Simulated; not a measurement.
# C₂H₃BF₃N: one molecule under many settings

Aim: run C₂H₃BF₃N under a spread of inputs, and see what each costs and gives.

Method: the settings change from run to run; program: unnamed code, Gaussian basis.

**1. The relaxed structure**

The geometry comes from an earlier relaxation with PBE0-D4 in a triple-zeta def2 set; it is a stationary point, not always the lowest conformer.

10 atoms, charge 0, spin multiplicity 1.

Atoms are counted from 1 here; the program's logs count them from 0.

Bond lengths: C1–C2 1.442 Å, C1–H8 1.091 Å, C1–H9 1.091 Å, C1–H10 1.091 Å, C2–N3 1.140 Å, N3–B4 1.764 Å, B4–F5 1.352 Å, B4–F6 1.352 Å, B4–F7 1.352 Å. Angles: C2–C1–H8 109.6°, C2–C1–H9 109.6°, C2–C1–H10 109.6°, H8–C1–H9 109.4°, H8–C1–H10 109.4°, H9–C1–H10 109.4°, C1–C2–N3 180.0°, C2–N3–B4 179.9°, N3–B4–F5 102.1°, N3–B4–F6 102.1°, N3–B4–F7 102.1°, F5–B4–F6 115.7°, F5–B4–F7 115.7°, F6–B4–F7 115.7°.

**2. revPBE0/aug-cc-pVDZ**

Options: D3(BJ) with three-body dispersion.

in.yaml

```yaml
crystal:
  periodic: [false, false, false]
  atoms:
    - {symbol: C, position_ang: [0.844239, -1.415806, 1.337858]}
    - {symbol: C, position_ang: [0.274717, -0.455040, 0.425777]}
    - {symbol: N, position_ang: [-0.175594, 0.304599, -0.295299]}
    - {symbol: B, position_ang: [-0.872772, 1.481862, -1.409374]}
    - {symbol: F, position_ang: [0.220018, 1.933051, -2.064255]}
    - {symbol: F, position_ang: [-1.454909, 2.360797, -0.563628]}
    - {symbol: F, position_ang: [-1.718564, 0.717712, -2.135550]}
    - {symbol: H, position_ang: [1.927690, -1.440844, 1.213070]}
    - {symbol: H, position_ang: [0.604859, -1.132513, 2.363779]}
    - {symbol: H, position_ang: [0.433415, -2.404917, 1.130620]}
basis:
  gaussian: {orbitals: aug-cc-pVDZ}
hamiltonian: {xc: {name: revPBE0}, dispersion: d3bjatm}
```

On the command line:

```
$ dft run in.yaml --threads 4 --pin off --events-out ev --progress --plain --max-ram 10444MiB
```

Output:

```text
Functional definition: revPBE0
  name "revPBE0"
  cite "Zhang & Yang, Phys. Rev. Lett. 80, 890 (1998) doi:10.1103/PhysRevLett.80.890"
  cite "Adamo & Barone, J. Chem. Phys. 110, 6158 (1999) doi:10.1063/1.478522"
  cite "Perdew, Burke & Ernzerhof, Phys. Rev. Lett. 77, 3865 (1996) doi:10.1103/PhysRevLett.77.3865"
  parameter a = 0.25
  parameter kappa = 1.245
  parameter beta = 0.06672455060314922
  exchange = (1 - a)*pbe_x(kappa = kappa, mu = beta*pi^2/3) + a*exact_x
  correlation = pbe_c(beta = beta)
1627 factors; their error is unknown
mean field evaluation 1: about -12432.4449 eV, gradient 6.3e1 eV
mean field evaluation 2: about -12428.7657 eV, gradient 7.9e1 eV
mean field evaluation 4: about -12439.6476 eV, gradient 4.8e0 eV
mean field evaluation 8: about -12439.6827 eV, gradient 4.8e-2 eV
mean field evaluation 16: about -12439.7394 eV, gradient 4.0e-5 eV
mean field -12439.73939648 eV, -457.1519908624 hartree, gradient 4.0e-5 eV, S^2 0.000000; 0 other end points of the search recorded, 0 dependent functions left out
reference -12439.73945684 eV, -457.1519930805 hartree; 27, 27 occupied and 161, 161 virtual orbitals, 1627 factors
Total energy: -12440.09259208 eV, -457.1649705612 hartree
```

It took 0.85 s on 4 threads of AMD EPYC 9R45, shared host.

**3. B2PLYP/6-31G**

This run has charge +1, multiplicity 2.

Edit in.yaml of step 2 so:

```diff
@@ -14,3 +14,6 @@
 basis:
-  gaussian: {orbitals: aug-cc-pVDZ}
-hamiltonian: {xc: {name: revPBE0}, dispersion: d3bjatm}
+  gaussian: {orbitals: 6-31G}
+total_charge: 1
+magnetization: {spin_polarized: true, initial_magnetization: 1}
+hamiltonian: {xc: {name: B2PLYP}}
+output: {forces: true}
```

The command is unchanged.

Output (excerpt; [...] marks lines left out):

```text
Functional definition: B2PLYP
  name "B2PLYP"
  cite "Grimme, J. Chem. Phys. 124, 034108 (2006) doi:10.1063/1.2148954"
  cite "Becke, Phys. Rev. A 38, 3098 (1988) doi:10.1103/PhysRevA.38.3098"
  cite "Lee, Yang & Parr, Phys. Rev. B 37, 785 (1988) doi:10.1103/PhysRevB.37.785"
[...]
833 factors; integrals over basis functions are off by at most 1.9e-4 eV
[...]
mean field -12407.94677910 eV, -455.9836337236 hartree, gradient 1.7e-8 eV, S^2 0.764492; 8 other end points of the search recorded, 0 dependent functions left out
7 core orbitals not correlated: weight in the atoms' cores, before any rotation towards them, 1.000 or more for the frozen orbitals, at most 0.000 for the correlated occupied ones
reference -12407.94690351 eV, -455.9836382954 hartree; 20, 19 occupied and 42, 43 virtual orbitals, 833 factors
second order -25.75935534 eV of doubles, -0.00000000 eV of singles
[...]
Atom 0 at     0.844239    -1.415806     1.337858 Å, force     0.073796    -0.127665     0.117380 eV/Å
Atom 1 at     0.274717    -0.455040     0.425777 Å, force     1.245571    -2.111007     1.993474 eV/Å
Atom 2 at    -0.175594     0.304599    -0.295299 Å, force    -1.905517     3.275181    -3.044650 eV/Å
Atom 3 at    -0.872772     1.481862    -1.409374 Å, force     1.787008    -3.758410     2.806089 eV/Å
Atom 4 at     0.220018     1.933051    -2.064255 Å, force     1.645757     1.421250    -1.568560 eV/Å
Atom 5 at    -1.454909     2.360797    -0.563628 Å, force    -1.318410     2.213783     1.080119 eV/Å
Atom 6 at    -1.718564     0.717712    -2.135550 Å, force    -1.668433    -0.675463    -1.608511 eV/Å
Atom 7 at     1.927690    -1.440844     1.213070 Å, force     0.126348    -0.060673     0.044697 eV/Å
Atom 8 at     0.604859    -1.132513     2.363779 Å, force     0.014244    -0.034610     0.142262 eV/Å
Atom 9 at     0.433415    -2.404917     1.130620 Å, force    -0.000365    -0.142386     0.037700 eV/Å
Dipole moment:     0.378469    -0.583608     0.609315 e Å
```

It took 6.5 s on 4 threads of AMD EPYC 9R45, shared host.

Largest force 5.019 eV/Å, ⟨S²⟩ 0.764.

**4. revPBE/6-31++G****

Edit in.yaml of step 3 so:

```diff
@@ -14,6 +14,4 @@
 basis:
-  gaussian: {orbitals: 6-31G}
-total_charge: 1
-magnetization: {spin_polarized: true, initial_magnetization: 1}
-hamiltonian: {xc: {name: B2PLYP}}
+  gaussian: {orbitals: "6-31++G**"}
+hamiltonian: {xc: {name: revPBE}}
 output: {forces: true}
```

Same command.

Output (excerpt; [...] marks lines left out):

```text
Functional definition: revPBE
  name "revPBE"
  cite "Zhang & Yang, Phys. Rev. Lett. 80, 890 (1998) doi:10.1103/PhysRevLett.80.890"
  cite "Perdew, Burke & Ernzerhof, Phys. Rev. Lett. 77, 3865 (1996) doi:10.1103/PhysRevLett.77.3865"
[...]
1397 factors; their error is unknown
[...]
mean field -12440.89805521 eV, -457.1945707854 hartree, gradient 1.1e-5 eV, S^2 0.000000; 0 other end points of the search recorded, 0 dependent functions left out
[...]
reference -12440.89816137 eV, -457.1945746867 hartree; 27, 27 occupied and 124, 124 virtual orbitals, 1397 factors
Total energy: -12440.89816137 eV, -457.1945746867 hartree
Atom 0 at     0.844239    -1.415806     1.337858 Å, force     0.056908    -0.095997     0.091006 eV/Å
Atom 1 at     0.274717    -0.455040     0.425777 Å, force     1.030358    -1.738437     1.649678 eV/Å
Atom 2 at    -0.175594     0.304599    -0.295299 Å, force    -1.183438     1.996709    -1.894628 eV/Å
Atom 3 at    -0.872772     1.481862    -1.409374 Å, force     0.213635    -0.361185     0.341154 eV/Å
Atom 4 at     0.220018     1.933051    -2.064255 Å, force     1.005064     0.419140    -0.606695 eV/Å
Atom 5 at    -1.454909     2.360797    -0.563628 Å, force    -0.538442     0.813368     0.776114 eV/Å
Atom 6 at    -1.718564     0.717712    -2.135550 Å, force    -0.781298    -0.700889    -0.672380 eV/Å
Atom 7 at     1.927690    -1.440844     1.213070 Å, force     0.367684    -0.040636    -0.009258 eV/Å
Atom 8 at     0.604859    -1.132513     2.363779 Å, force    -0.057639     0.058520     0.360759 eV/Å
Atom 9 at     0.433415    -2.404917     1.130620 Å, force    -0.112832    -0.350594    -0.035752 eV/Å
Dipole moment:     0.699353    -1.180289     1.118816 e Å
```

Wall time 0.65 s (4 threads of AMD EPYC 9R45, shared host).

Largest force 2.996 eV/Å, dipole 8.50 D.

**5. SPW92/aug-cc-pVDZ**

Set apart from the defaults: charge +1, multiplicity 2, atoms shaken by 0.03 Å, the search for lower states set to light.

in.yaml

```yaml
crystal:
  periodic: [false, false, false]
  atoms:
    - {symbol: C, position_ang: [0.854235, -1.449989, 1.321802]}
    - {symbol: C, position_ang: [0.245662, -0.433680, 0.373339]}
    - {symbol: N, position_ang: [-0.172091, 0.265788, -0.306041]}
    - {symbol: B, position_ang: [-0.887839, 1.501767, -1.421154]}
    - {symbol: F, position_ang: [0.219439, 1.948706, -2.040262]}
    - {symbol: F, position_ang: [-1.498284, 2.364813, -0.510696]}
    - {symbol: F, position_ang: [-1.731174, 0.715222, -2.107659]}
    - {symbol: H, position_ang: [1.910771, -1.506141, 1.172562]}
    - {symbol: H, position_ang: [0.627221, -1.096793, 2.332727]}
    - {symbol: H, position_ang: [0.450329, -2.413610, 1.112749]}
basis:
  gaussian: {orbitals: aug-cc-pVDZ}
total_charge: 1
magnetization: {spin_polarized: true, initial_magnetization: 1}
hamiltonian: {xc: {name: SPW92}}
scf: {lower_state_search: light}
```

The command is unchanged.

Output (excerpt; [...] marks lines left out):

```text
Functional definition: SPW92
  name "SPW92"
  cite "Dirac, Proc. Camb. Phil. Soc. 26, 376 (1930) doi:10.1017/S0305004100016108"
  cite "Slater, Phys. Rev. 81, 385 (1951) doi:10.1103/PhysRev.81.385"
  cite "Perdew & Wang, Phys. Rev. B 45, 13244 (1992) doi:10.1103/PhysRevB.45.13244"
[...]
1627 factors; their error is unknown
[...]
mean field -12341.35995652 eV, -453.5366131280 hartree, gradient 2.6e-6 eV, S^2 0.751035; 10 other end points of the search recorded, 0 dependent functions left out
reference -12341.36002036 eV, -453.5366154741 hartree; 27, 26 occupied and 161, 162 virtual orbitals, 1627 factors
Total energy: -12341.36002036 eV, -453.5366154741 hartree
```

Run time: 4.5 s. Hardware: 4 threads of AMD EPYC 9R45, shared host; peak memory 0.66 GiB.

⟨S²⟩ 0.751.

**6. PBE/def2-mTZVPP**

Set apart from the defaults: unrestricted orbitals, coordinates scaled by 1.12, D4 dispersion.

in.yaml

```yaml
crystal:
  periodic: [false, false, false]
  atoms:
    - {symbol: C, position_ang: [0.945547, -1.585702, 1.498400]}
    - {symbol: C, position_ang: [0.307682, -0.509645, 0.476871]}
    - {symbol: N, position_ang: [-0.196666, 0.341151, -0.330735]}
    - {symbol: B, position_ang: [-0.977504, 1.659686, -1.578499]}
    - {symbol: F, position_ang: [0.246420, 2.165017, -2.311966]}
    - {symbol: F, position_ang: [-1.629498, 2.644092, -0.631263]}
    - {symbol: F, position_ang: [-1.924791, 0.803837, -2.391815]}
    - {symbol: H, position_ang: [2.159013, -1.613745, 1.358639]}
    - {symbol: H, position_ang: [0.677442, -1.268415, 2.647432]}
    - {symbol: H, position_ang: [0.485425, -2.693507, 1.266294]}
basis:
  gaussian: {orbitals: def2-mTZVPP}
magnetization: {spin_polarized: true, initial_magnetization: 0}
hamiltonian: {xc: {name: PBE}, dispersion: d4}
output: {forces: true}
```

The command is unchanged.

Output (excerpt; [...] marks lines left out):

```text
Functional definition: PBE
  name "PBE"
  cite "Perdew, Burke & Ernzerhof, Phys. Rev. Lett. 77, 3865 (1996) doi:10.1103/PhysRevLett.77.3865"
  parent pbe
[...]
1326 factors; their error is unknown
[...]
mean field -12433.23248824 eV, -456.9128663952 hartree, gradient 4.8e-5 eV, S^2 0.000000; 0 other end points of the search recorded, 0 dependent functions left out
[...]
reference -12433.23253212 eV, -456.9128680078 hartree; 27, 27 occupied and 141, 141 virtual orbitals, 1326 factors
Total energy: -12433.38033924 eV, -456.9182998193 hartree
Atom 0 at     0.945547    -1.585702     1.498400 Å, force    -0.108123     0.182369    -0.173178 eV/Å
Atom 1 at     0.307682    -0.509645     0.476871 Å, force    -2.466034     4.160088    -3.948098 eV/Å
Atom 2 at    -0.196666     0.341151    -0.330735 Å, force     3.443458    -5.808099     5.515323 eV/Å
Atom 3 at    -0.977504     1.659686    -1.578499 Å, force    -0.813408     1.373409    -1.299081 eV/Å
Atom 4 at     0.246420     2.165017    -2.311966 Å, force    -3.499827    -1.590265     2.249190 eV/Å
Atom 5 at    -1.629498     2.644092    -0.631263 Å, force     1.970184    -2.986962    -2.651563 eV/Å
Atom 6 at    -1.924791     0.803837    -2.391815 Å, force     2.831576     2.378926     2.482139 eV/Å
Atom 7 at     2.159013    -1.613745     1.358639 Å, force    -2.909377     0.191629     0.206691 eV/Å
Atom 8 at     0.677442    -1.268415     2.647432 Å, force     0.551503    -0.615014    -2.803846 eV/Å
Atom 9 at     0.485425    -2.693507     1.266294 Å, force     1.000046     2.713921     0.422422 eV/Å
Dipole moment:     0.758266    -1.279692     1.213114 e Å
```

Run time: 0.9 s. Hardware: 4 threads of AMD EPYC 9R45, shared host.

Largest force 8.718 eV/Å, dipole 9.22 D, ⟨S²⟩ 0.000.

[end of part 1 of 2]
